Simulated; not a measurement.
**VSbS4: what a guessed cell relaxes into**

The task: take a trial cell of VSbS4 to zero force and stress.

Method: DFT PBE, scalar-relativistic, plane waves, PAW.

## Step 1: Starting point

Symmetry: F-43m, No. 216, cubic system. Conventional cell: a = 8.104 Å, b = 8.104 Å, c = 8.104 Å, α = 90.00°, β = 90.00°, γ = 90.00°. V (site symmetry -43m) has 12 S at 3.36 Å and 4 Sb at 3.51 Å as nearest neighbours. Sb (site symmetry -43m) has 12 S at 3.36 Å and 4 V at 3.51 Å as nearest neighbours. Around S (site symmetry 3m) lie 6 S at 2.85 to 2.88 Å and 3 V at 3.36 Å and 3 Sb at 3.36 Å.

As a file:

```
CELL_PARAMETERS angstrom
0.00000 4.05182 4.05182
4.05182 0.00000 4.05182
4.05182 4.05182 0.00000
ATOMIC_POSITIONS crystal
V 0.00000 0.00000 0.00000
Sb 0.75000 0.75000 0.75000
S 0.87697 0.37434 0.37434
S 0.37434 0.37434 0.37434
S 0.37434 0.87697 0.37434
S 0.37434 0.37434 0.87697
```

Recipe of the guess: species swapped into a database cell of LuCdNi4 (F-43m, No. 216), with Sb on the Lu sites, V on the Cd sites and S on the Ni sites. Lengths come from tabulated atomic sizes and are only a guess.

## Step 2: Probe: one point on a coarse mesh

File input.yaml:

```yaml
crystal:
  lattice:
    - [0.0, 4.05182329, 4.05182329]
    - [4.05182329, 0.0, 4.05182329]
    - [4.05182329, 4.05182329, 0.0]
  atoms:
    - { symbol: V, position: [0.0, 0.0, 0.0], spin: 2.0 }
    - { symbol: Sb, position: [0.75, 0.75, 0.75] }
    - { symbol: S, position: [0.87697402, 0.37434199, 0.37434199] }
    - { symbol: S, position: [0.37434199, 0.37434199, 0.37434199] }
    - { symbol: S, position: [0.37434199, 0.87697402, 0.37434199] }
    - { symbol: S, position: [0.37434199, 0.37434199, 0.87697402] }
basis:
  ecutwfc: 420
kpoints:
  mp_grid: { grid: [4, 4, 4] }
hamiltonian:
  xc: pbe
scf:
  occupations: { method: gaussian, width: 0.1 }
  lower_state_search: "off"
output:
  forces: true
  stress: true
  eigenvalues: true
  populations: true
magnetization:
  spin_polarized: true
```

Command:

```bash
dft run input.yaml --threads 1 --pin off --max-ram 2560MiB --backend cpu --events-out ev --progress --plain --runs-dir out
```

The log of the run, shortened:

```text
Warning: RAYON_NUM_THREADS=1 ignored (pool sized by the plan → 1); use --threads N
[...]
Pseudopotentials: kind: paw
Pseudopotential: V, paw, valence charge 13, recommended cutoff 420 eV (normal), V.paw
Pseudopotential: Sb, paw, valence charge 15, recommended cutoff 420 eV (normal), Sb.paw
Pseudopotential: S, paw, valence charge 6, recommended cutoff 420 eV (normal), S.paw
Functional definition: PBE
[...]
Crystal: 6 atoms, lattice volume = 133.040 Å³
Basis set: ecut = 420 eV, 2637 PW (Γ), exchange–correlation on 80×80×80 points (8 copies of the dense FFT grid, shifted against one another)
Bands: 33, of which v1, the nominal top of the filled ones, is band 26 counted from 1 (25 counted from 0)
Symmetry: 24 space group operations
Space group: F-43m (ITA 216), of the structure as read, at distance tolerance 5.1e-5 Å
Magnetic group: BNS 216.74 (UNI 1576), of the structure as read, at distance tolerance 5.1e-5 Å
k-points: 8 of 64 (time reversal used)
[...]
Starting moments: Σ|m| = 2 μB on 1 of 6 sites
[...]
SCF iter   1: F=—  HF=-13007.037605 eV  |F-HF|=—  |Δ(HF+E_count)|=         —  Δρ=1.65e-1 (↑1.29e-1 ↓1.65e-1)  dr2=2.06e2  dr2_m=4.53e-1  M=1.000 μB ∫|m|=1.342 μB  β_m=0.30  ethr=3.10e-3  ⟨swp⟩=5.5  Hψ=1870  notcnv=0
[...]
spin=Collinear: Kerker preconditioning applied to the charge; magnetization (m = ρ↑ − ρ↓) channel mixes plain (no charge-response kernel on spin).
[...]
SCF converged after 22 iterations
Magnetization: 2.8614 μB (27.4307 up, 24.5693 down)
Absolute magnetization: 3.8045 μB (∫|ρ↑−ρ↓|, with the PAW one-centre terms)
Spin contamination: 0.6620 ħ² per cell (⟨S²⟩ above its minimum at these occupations)
Per-site moments (μB) at R_I (Å): [(3.043044965439733, 1.3851745757448226), (-0.05504173271916314, 1.3865009538690574), (-0.08138378521916392, 1.1756207987148757), (-0.08138378521916392, 1.1756207987148757), (-0.08138378521916376, 1.1756207987148757), (-0.0813837852191636, 1.1756207987148757)]
Free energy (F): -12998.632640 eV
[...]
E sigma→0 (E₀):  -12998.606829 eV
Entropy (-TS):   -0.051622 eV (-8.604 meV/atom)
Fermi energy:    7.604652 eV
[...]
--- Forces (eV/Å), atoms counted from 1 ---
  atom   1  V     -0.00000000     0.00000000     0.00000000
  atom   2  Sb    -0.00000000     0.00000000    -0.00000000
  atom   3  S     -0.06891638     0.06891638     0.06891638
  atom   4  S     -0.06891638    -0.06891638    -0.06891638
  atom   5  S      0.06891638    -0.06891638     0.06891638
  atom   6  S      0.06891638     0.06891638    -0.06891638
[...]
--- Stress (GPa, compression-positive) ---
       -8.262443      -0.000000       0.000000
        0.000000      -8.262443      -0.000000
        0.000000      -0.000000      -8.262443
  P = ⅓ Tr σ = -8.2624 GPa (-82.624 kbar)
--- Band table (eV; the first three rows and the last of 16) ---
[...]
--- Löwdin populations: 6 sites ---
  site symbol       q [e]    m [muB]
     0      V     12.1844     3.2955
     1     Sb     14.7346    -0.0809
     2      S      6.1855    -0.0973
     3      S      6.1855    -0.0973
     4      S      6.1855    -0.0973
     5      S      6.1855    -0.0973
  spilling = 0.006518 (of n_electrons = 52.000000)
```

Wall time 12 s (1 thread of Intel Xeon Platinum 8488C (Sapphire Rapids), shared host); peak memory 0.46 GiB.

By site:

| atom | moment in the atom's sphere (μB) | Löwdin electrons |
| --- | --- | --- |
| V1 | 3.04 | 12.18 |
| Sb2 | -0.06 | 14.73 |
| S3 | -0.08 | 6.19 |
| S4 | -0.08 | 6.19 |
| S5 | -0.08 | 6.19 |
| S6 | -0.08 | 6.19 |

The Löwdin counts miss 0.34 of the 52 electrons, which the atomic orbitals do not span, so they are no charges.

The probe gives pressure -8.3 GPa, largest force 0.12 eV/Å, gap on this mesh none (metal). A cheap, loose relaxation comes first.

## Step 3: A loose first relaxation

input.yaml, as its differences from that of step 2:

```diff
@@ -28 +28,6 @@
   spin_polarized: true
+relax:
+  adjacent_minimum: "off"
+  f_tol: 0.04
+  max_steps: 70
+  cell: { stress_tol: 0.4 }
```

Command:

```bash
dft run input.yaml --threads 1 --pin off --max-ram 2560MiB --backend cpu --events-out ev --progress --plain --runs-dir out
```

The log of the run:

```text
Warning: RAYON_NUM_THREADS=1 ignored (pool sized by the plan → 1); use --threads N
Engine: dft, x86_64-unknown-linux-gnu
[... 5 set-up lines as earlier in the session ...]
  parameter kappa = 0.804
  parameter beta = 0.06672455060314922
  exchange = pbe_x(kappa = kappa, mu = beta*pi^2/3)
  correlation = pbe_c(beta = beta)
Crystal: 6 atoms, lattice volume = 133.040 Å³
Basis set: ecut = 420 eV, 2637 PW (Γ), exchange–correlation on 80×80×80 points (8 copies of the dense FFT grid, shifted against one another)
Bands: 33, of which v1, the nominal top of the filled ones, is band 26 counted from 1 (25 counted from 0)
[... 2 set-up lines as earlier in the session ...]
Magnetic group: BNS 216.74 (UNI 1576), of the structure as read, at distance tolerance 5.1e-5 Å
k-points: 8 of 64 (time reversal used)
Non-local potential: V, projectors of the file, l = 0: 3, l = 1: 2, l = 2: 3, l = 3: 1
Non-local potential: Sb, projectors of the file, l = 0: 2, l = 1: 2, l = 2: 2, l = 3: 2
Non-local potential: S, projectors of the file, l = 0: 2, l = 1: 2, l = 2: 2
PAW form: soft (Blöchl's): semilocal exchange-correlation on the pseudo side does not see the compensation charge
PAW one-centre angular grid: V, 590 points (default); XC on 64 Gauss nodes
PAW one-centre angular grid: Sb, 590 points (default); XC on 64 Gauss nodes
PAW one-centre angular grid: S, 110 points (default); XC on 64 Gauss nodes
Initial density: superposition of atomic densities (chi_scale 0.1, normalization cell, long waves kept (reshape's long-wave potential 0.01 eV rms))
Starting moments: Σ|m| = 2 μB on 1 of 6 sites
Initial wavefunctions: pseudopotential atomic-orbital guess
Functional: x = pbe(κ = 0.804, μ = 0.2195149727645171), c = pbe(β = 0.06672455060314922)
SCF iter   1: F=—  HF=-13007.037605 eV  |F-HF|=—  |Δ(HF+E_count)|=         —  Δρ=1.65e-1 (↑1.29e-1 ↓1.65e-1)  dr2=2.06e2  dr2_m=4.53e-1  M=1.000 μB ∫|m|=1.342 μB  β_m=0.30  ethr=3.10e-3  ⟨swp⟩=5.5  Hψ=1870  notcnv=0
preconditioner: auto → Kerker (q_TF=auto, 2.333 Å⁻¹)  [metal: Δε(μ)=0.067 eV  Ē_g=5.981 eV  σ=0.100 eV  W_gap=0.36  n_scr=26 (ndim 8)  ℏωp=18.8 eV  f_vac=0.000  D(μ)=6.43/eV (n_scr^D=58)]
spin=Collinear: Kerker preconditioning applied to the charge; magnetization (m = ρ↑ − ρ↓) channel mixes plain (no charge-response kernel on spin).
SCF iter   2: F=—  HF=-13014.166130 eV  |F-HF|=—  |Δ(HF+E_count)|=    7.13e0  Δρ=1.51e-1 (↑1.51e-1 ↓6.52e-2)  dr2=9.88e1  dr2_m=2.47e0  M=0.135 μB ∫|m|=0.157 μB  β_m=0.30  ethr=3.10e-3  ⟨swp⟩=5.0  Hψ=1619  notcnv=0  defer=35
SCF iter   3: F=—  HF=-13002.514144 eV  |F-HF|=—  |Δ(HF+E_count)|=    1.17e1  Δρ=1.10e-1 (↑1.10e-1 ↓5.36e-2)  dr2=6.13e1  dr2_m=1.06e0  M=0.142 μB ∫|m|=0.239 μB  β_m=0.30  ethr=3.10e-3  ⟨swp⟩=3.8  Hψ=1248  notcnv=0  defer=22
SCF iter   4: F=—  HF=-13007.481143 eV  |F-HF|=—  |Δ(HF+E_count)|=    4.97e0  Δρ=1.63e-1 (↑1.55e-1 ↓1.63e-1)  dr2=2.37e2  dr2_m=2.75e-2  M=0.848 μB ∫|m|=0.923 μB  β_m=0.30  ethr=3.10e-3  ⟨swp⟩=4.4  Hψ=1765  notcnv=0  defer=25
SCF iter   5: F=—  HF=-13000.782923 eV  |F-HF|=—  |Δ(HF+E_count)|=    6.70e0  Δρ=8.61e-2 (↑8.61e-2 ↓5.48e-2)  dr2=4.59e1  dr2_m=3.16e-1  M=0.288 μB ∫|m|=0.296 μB  β_m=0.30  ethr=3.10e-3  ⟨swp⟩=4.9  Hψ=1503  notcnv=0  defer=29
SCF iter   6: F=—  HF=-12998.220370 eV  |F-HF|=—  |Δ(HF+E_count)|=    2.56e0  Δρ=3.81e-2 (↑3.37e-2 ↓3.81e-2)  dr2=1.09e1  dr2_m=1.67e-2  M=0.894 μB ∫|m|=0.919 μB  β_m=1.00  ethr=3.10e-3  ⟨swp⟩=3.4  Hψ=872  notcnv=0  defer=21
SCF iter   7: F=—  HF=-12998.510370 eV  |F-HF|=—  |Δ(HF+E_count)|=   2.90e-1  Δρ=9.11e-2 (↑9.11e-2 ↓1.34e-2)  dr2=2.60e1  dr2_m=2.17e0  M=2.348 μB ∫|m|=2.636 μB  β_m=1.00  ethr=3.10e-3  ⟨swp⟩=3.4  Hψ=1076  notcnv=0  defer=17
SCF iter   8: F=—  HF=-12998.156629 eV  |F-HF|=—  |Δ(HF+E_count)|=   3.54e-1  Δρ=2.52e-2 (↑2.52e-2 ↓9.94e-3)  dr2=1.07e0  dr2_m=3.51e-1  M=2.780 μB ∫|m|=3.295 μB  β_m=1.00  ethr=3.10e-3  ⟨swp⟩=2.9  Hψ=785  notcnv=0  defer=9
SCF iter   9: F=—  HF=-12998.292816 eV  |F-HF|=—  |Δ(HF+E_count)|=   1.36e-1  Δρ=1.66e-2 (↑1.66e-2 ↓2.56e-3)  dr2=6.89e-1  dr2_m=6.84e-2  M=2.507 μB ∫|m|=3.114 μB  β_m=0.30  ethr=2.07e-3  ⟨swp⟩=2.8  Hψ=773  notcnv=0  defer=10
SCF iter  10: F=—  HF=-12998.569607 eV  |F-HF|=—  |Δ(HF+E_count)|=   2.77e-1  Δρ=4.04e-2 (↑4.04e-2 ↓6.87e-3)  dr2=5.12e0  dr2_m=3.57e-1  M=2.208 μB ∫|m|=2.609 μB  β_m=0.30  ethr=1.32e-3  ⟨swp⟩=2.3  Hψ=664  notcnv=0  defer=13
Mixer restart at iter 10: flushing history
spin-set hold released at iteration 10 (site moments contracting): the magnetisation degrees of freedom join the quasi-Newton model from the next iteration; the mixer history was flushed
SCF iter  11: F=—  HF=-12999.365611 eV  |F-HF|=—  |Δ(HF+E_count)|=   7.96e-1  Δρ=8.36e-2 (↑8.36e-2 ↓9.63e-3)  dr2=1.85e1  dr2_m=1.87e0  M=3.676 μB ∫|m|=4.579 μB  β_m=0.16  ethr=1.32e-3  ⟨swp⟩=4.0  Hψ=1512  notcnv=0  defer=12  recentre
SCF iter  12: F=—  HF=-12998.478465 eV  |F-HF|=—  |Δ(HF+E_count)|=   8.87e-1  Δρ=7.33e-3 (↑7.33e-3 ↓4.34e-3)  dr2=4.04e-2  dr2_m=3.99e-2  M=2.791 μB ∫|m|=3.533 μB  β_m=0.25  ethr=1.32e-3  ⟨swp⟩=3.5  Hψ=1372  notcnv=0  defer=14
SCF iter  13: F=—  HF=-12998.556843 eV  |F-HF|=—  |Δ(HF+E_count)|=   7.84e-2  Δρ=8.65e-3 (↑8.65e-3 ↓3.20e-3)  dr2=8.29e-2  dr2_m=4.17e-2  M=2.840 μB ∫|m|=3.697 μB  β_m=0.55  ethr=7.77e-5  ⟨swp⟩=1.8  Hψ=615  notcnv=0  defer=14
SCF iter  14: F=—  HF=-12998.630138 eV  |F-HF|=—  |Δ(HF+E_count)|=   7.33e-2  Δρ=3.78e-3 (↑3.78e-3 ↓3.32e-4)  dr2=3.04e-2  dr2_m=4.74e-3  M=2.769 μB ∫|m|=3.730 μB  β_m=0.55  ethr=7.77e-5  ⟨swp⟩=2.9  Hψ=1033  notcnv=0  defer=15
SCF iter  15: F=—  HF=-12998.633044 eV  |F-HF|=—  |Δ(HF+E_count)|=   2.91e-3  Δρ=4.50e-3 (↑4.50e-3 ↓6.19e-4)  dr2=3.91e-2  dr2_m=7.77e-3  M=2.780 μB ∫|m|=3.752 μB  β_m=0.56  ethr=5.86e-5  ⟨swp⟩=1.3  Hψ=533  notcnv=0  defer=14
SCF iter  16: F=—  HF=-12998.632651 eV  |F-HF|=—  |Δ(HF+E_count)|=   3.93e-4  Δρ=1.32e-3 (↑1.32e-3 ↓7.65e-5)  dr2=4.83e-3  dr2_m=5.03e-4  M=2.825 μB ∫|m|=3.788 μB  β_m=0.73  ethr=5.86e-5  ⟨swp⟩=1.2  Hψ=526  notcnv=0  defer=14
SCF iter  17: F=—  HF=-12998.632581 eV  |F-HF|=—  |Δ(HF+E_count)|=   7.01e-5  Δρ=5.86e-4 (↑5.86e-4 ↓1.11e-4)  dr2=5.58e-4  dr2_m=1.43e-4  M=2.843 μB ∫|m|=3.808 μB  β_m=0.86  ethr=9.29e-6  ⟨swp⟩=1.1  Hψ=527  notcnv=0  defer=14
SCF iter  18: F=—  HF=-12998.632637 eV  |F-HF|=—  |Δ(HF+E_count)|=   5.57e-5  Δρ=1.96e-4 (↑1.96e-4 ↓4.52e-5)  dr2=1.00e-4  dr2_m=8.96e-6  M=2.861 μB ∫|m|=3.812 μB  β_m=0.82  ethr=1.07e-6  ⟨swp⟩=1.7  Hψ=565  notcnv=0  defer=14
SCF iter  19: F=—  HF=-12998.632634 eV  |F-HF|=—  |Δ(HF+E_count)|=   3.01e-6  Δρ=9.99e-5 (↑9.99e-5 ↓2.61e-5)  dr2=1.57e-5  dr2_m=4.35e-6  M=2.860 μB ∫|m|=3.804 μB  β_m=0.91  ethr=1.93e-7  ⟨swp⟩=1.4  Hψ=526  notcnv=0  defer=14
SCF iter  20: F=—  HF=-12998.632639 eV  |F-HF|=—  |Δ(HF+E_count)|=   5.66e-6  Δρ=4.16e-5 (↑4.16e-5 ↓1.23e-5)  dr2=2.42e-6  dr2_m=8.28e-7  M=2.861 μB ∫|m|=3.804 μB  β_m=0.96  ethr=3.02e-8  ⟨swp⟩=1.3  Hψ=550  notcnv=0  defer=14
SCF iter  21: F=—  HF=-12998.632640 eV  |F-HF|=—  |Δ(HF+E_count)|=   2.96e-7  Δρ=9.79e-6 (↑9.79e-6 ↓4.47e-6)  dr2=4.31e-7  dr2_m=2.08e-8  M=2.862 μB ∫|m|=3.805 μB  β_m=0.83  ethr=4.66e-9  ⟨swp⟩=1.8  Hψ=553  notcnv=0  defer=14
SCF iter  22: F=-12998.632640 eV  HF=-12998.632640 eV  |F-HF|=1.49e-8  |Δ(HF+E_count)|=   9.63e-9  Δρ=1.63e-6 (↑1.45e-6 ↓1.63e-6)  dr2=1.89e-8  dr2_m=1.12e-9  M=2.861 μB ∫|m|=3.804 μB  ethr=1.92e-10  ⟨swp⟩=7.0  Hψ=2122  notcnv=0
SCF 1 converged in 22 iterations: F = -12998.632640 eV  dr2 = 1.89e-8
relax step   1: F+E_penalty+E_count = -12998.63263963 eV  Δ(F+E_penalty+E_count) = +0.000e0 eV  max|allowed force component| = 6.892e-2 eV/Å  Δτ_max = 0.0000 Å  P = -8.262 GPa  Ω = 133.040 Å³  (22 SCF iters, dr2 threshold 1.00e-7 eV, accepted)
[... 23 lines left out ...]
relax step   2: F+E_penalty+E_count = -12999.28891785 eV  Δ(F+E_penalty+E_count) = -6.563e-1 eV  max|allowed force component| = 4.605e-2 eV/Å  Δτ_max = 0.0066 Å  P = -2.094 GPa  Ω = 114.515 Å³  energy of the carried Pulay correction = +2.093e-3 eV  (12 SCF iters, dr2 threshold 6.00e-7 eV, accepted)
[... 16 lines left out ...]
relax step   3: F+E_penalty+E_count = -12999.31348201 eV  Δ(F+E_penalty+E_count) = -2.456e-2 eV  max|allowed force component| = 2.505e-3 eV/Å  Δτ_max = 0.0092 Å  P = +0.814 GPa  Ω = 109.346 Å³  energy of the carried Pulay correction = +2.734e-3 eV  (10 SCF iters, dr2 threshold 6.00e-7 eV, accepted)
[... 13 lines left out ...]
relax step   4: F+E_penalty+E_count = -12999.31668562 eV  Δ(F+E_penalty+E_count) = -3.204e-3 eV  max|allowed force component| = 5.002e-3 eV/Å  Δτ_max = 0.0000 Å  P = -0.028 GPa  Ω = 110.738 Å³  energy of the carried Pulay correction = +2.559e-3 eV  (8 SCF iters, dr2 threshold 6.00e-7 eV, accepted)
[... 13 lines left out ...]
relax step   5: F+E_penalty+E_count = -12999.31425112 eV  Δ(F+E_penalty+E_count) = +2.434e-3 eV  max|allowed force component| = 5.034e-3 eV/Å  Δτ_max = 0.0000 Å  P = -0.031 GPa  Ω = 110.738 Å³  stress off target by 3.09e-2 GPa  SCF on the basis re-selected at this cell (its energy is not comparable with the rows above)  (7 SCF iters)
basis re-selected at this cell: Δ(F+E_penalty+E_count) = +2.434e-3 eV, ΔP = -0.003 GPa vs the last step (what re-selecting the basis moved, of the pressure what is left beyond the Pulay correction that the steps carried, after the strain that the cell walked since its last selection, with what the two solves' SCF thresholds leave and, on support functions, any second-order correction that the steps lacked; it is no measure of the basis error at this ecutwfc). This SCF's stress stands 3.09e-2 GPa from its target on what of the cell is left free (relax.cell.stress_tol is 4.00e-1 GPa) and its largest allowed force component is 5.03e-3 eV/Å (relax.f_tol is 4.00e-2 eV/Å): within both
SCF converged after 7 iterations
Magnetization: 2.4912 μB (27.2456 up, 24.7544 down)
Absolute magnetization: 3.4795 μB (∫|ρ↑−ρ↓|, with the PAW one-centre terms)
Spin contamination: 0.6124 ħ² per cell (⟨S²⟩ above its minimum at these occupations)
Per-site moments (μB) at R_I (Å): [(2.7176855976599166, 1.3019486996544642), (-0.08466384070841128, 1.3053485452302585), (-0.07588750520748846, 1.095777909566681), (-0.07588750520748819, 1.095777909566681), (-0.07588750520748824, 1.095777909566681), (-0.07588750520748794, 1.095777909566681)]
Free energy (F): -12999.314251 eV
Harris-Foulkes:  -12999.314251 eV  (|F-HF|=2.76e-10)
Internal energy: -12999.270071 eV  (E = F + TS)
E sigma→0 (E₀):  -12999.292161 eV
Entropy (-TS):   -0.044180 eV (-7.363 meV/atom)
Fermi energy:    10.269107 eV
--- Per-component energies (eV) ---
  E_band       = -311.735420
  E_kinetic    = 957.937907
  E_local      = -3076.379959  (includes V_loc(G=0)·N_el)
  E_nonlocal   = 440.631014
  E_hartree    = 1342.338076
  E_xc         = -651.246367
  E_vxc        = -603.410777  (∫ρ·V_xc dr)
  E_paw        = -8091.232651  (= ΣΔE_a)
  E_vpaw       = -715.190888  (= ΣTr[D̂ρ^β])
  E_aug_tail   = 0.000273  (compensation charges beyond the density's cutoff)
  E_ewald      = -3921.318364
  E_smearing   = -0.044180  (= −TS)
  E_closure    = 0.000000  (closes the sum)
  Σ components = -12999.314251   (vs F -12999.314251, Δ=0.00e0)
--- Forces (eV/Å), atoms counted from 1 ---
  atom   1  V     -0.00000000     0.00000000     0.00000000
  atom   2  Sb    -0.00000000     0.00000000    -0.00000000
  atom   3  S     -0.00503409     0.00503409     0.00503409
  atom   4  S     -0.00503409    -0.00503409    -0.00503409
  atom   5  S      0.00503409    -0.00503409     0.00503409
  atom   6  S      0.00503409     0.00503409    -0.00503409
  max |Σ_I F_I| component: 1.30e-16 eV/Å
--- Stress (GPa, compression-positive) ---
       -0.030925       0.000000       0.000000
        0.000000      -0.030925       0.000000
        0.000000       0.000000      -0.030925
  P = ⅓ Tr σ = -0.0309 GPa (-0.309 kbar)
--- Band table (eV; the first three rows and the last of 16) ---
  k-point 0 ↑: bands = ["-54.9941", "-28.8610", "-28.8610", "-28.8610", "-19.0585", "-19.0585", "-19.0585", "-19.0541", "-19.0541", "-5.9386", "-1.5619", "-1.5619", "-1.5619", "1.4348", "2.5498", "4.0766", "4.0766", "4.0766", "5.6852", "5.6852", "8.8655", "8.8655", "8.8655", "10.3916", "10.3916", "10.4633", "10.4633", "10.4633", "11.2180", "11.2180", "11.2180", "11.5731", "12.3926"]
[... 3 lines left out ...]
--- Relaxed structure (4 steps of the walk, 4 accepted, 1 SCFs on fresh bases) ---
  F+E_penalty+E_count = -12999.31425112 eV   max|allowed force component| = 5.034e-3 eV/Å   (the final SCF, on the basis selected at the relaxed cell)
  cell:  # Å, volume = 110.7376 Å³
    - [-1.839429303875308e-32, 3.811434227630354, 3.811434227630354]
    - [3.811434227630354, -3.2406566129215953e-32, 3.811434227630354]
    - [3.811434227630354, 3.811434227630354, -1.3706550768489135e-32]
  atoms:
    - { symbol: V, position: [4.1607371561943574e-17, 4.1587999611549635e-17, 4.1660052117691146e-17] }
    - { symbol: Sb, position: [0.75, 0.75, 0.75] }
    - { symbol: S, position: [0.8803791819067123, 0.3732069393644294, 0.3732069393644294] }
    - { symbol: S, position: [0.3732069393644294, 0.3732069393644294, 0.3732069393644294] }
    - { symbol: S, position: [0.3732069393644294, 0.8803791819067123, 0.3732069393644294] }
    - { symbol: S, position: [0.3732069393644294, 0.3732069393644294, 0.8803791819067123] }
--- Löwdin populations: 6 sites ---
  site symbol       q [e]    m [muB]
     0      V     12.2573     2.9777
     1     Sb     14.7591    -0.1434
     2      S      6.1241    -0.0943
     3      S      6.1241    -0.0943
     4      S      6.1241    -0.0943
     5      S      6.1241    -0.0943
  spilling = 0.009365 (of n_electrons = 52.000000)
```

Run time: 33 s. Hardware: 1 thread of Intel Xeon Platinum 8488C (Sapphire Rapids), shared host; peak memory 0.48 GiB.

The steps of the relaxation:

```csv
step,energy from step 1 (eV/cell),largest force component (eV/Å),pressure (GPa),volume (Å³)
1,0.0000,0.0689,-8.26,133.04
2,-0.6563,0.0461,-2.09,114.52
3,-0.6808,0.0025,0.81,109.35
4,-0.6840,0.0050,-0.03,110.74
5,-0.6816,0.0050,-0.03,110.74
```

Step 1 is the start. Step 5 repeats the geometry before it on a plane-wave basis chosen anew for that cell, so its energy need not be comparable with the rows above.

Lengths and angles in the start's conventional setting:

|  | before | after | change |
| --- | --- | --- | --- |
| a (Å) | 8.104 | 7.623 | -5.9 % |
| b (Å) | 8.104 | 7.623 | -5.9 % |
| c (Å) | 8.104 | 7.623 | -5.9 % |
| volume (Å³/atom) | 22.17 | 18.46 | -16.8 % |
| shortest distance (Å) | 2.850 | 2.656 | -6.8 % |
| space group (0.01 Å) | F-43m | F-43m | same |

Forces and stress were held to the start's 24 operations: a distortion of lower symmetry was not tested.

By site:

| atom | moment in the atom's sphere (μB) | Löwdin electrons |
| --- | --- | --- |
| V1 | 2.72 | 12.26 |
| Sb2 | -0.08 | 14.76 |
| S3 | -0.08 | 6.12 |
| S4 | -0.08 | 6.12 |
| S5 | -0.08 | 6.12 |
| S6 | -0.08 | 6.12 |

The Löwdin counts miss 0.49 of the 52 electrons, which the atomic orbitals do not span, so they are no charges.

(Part 1 of 2 ends here.)
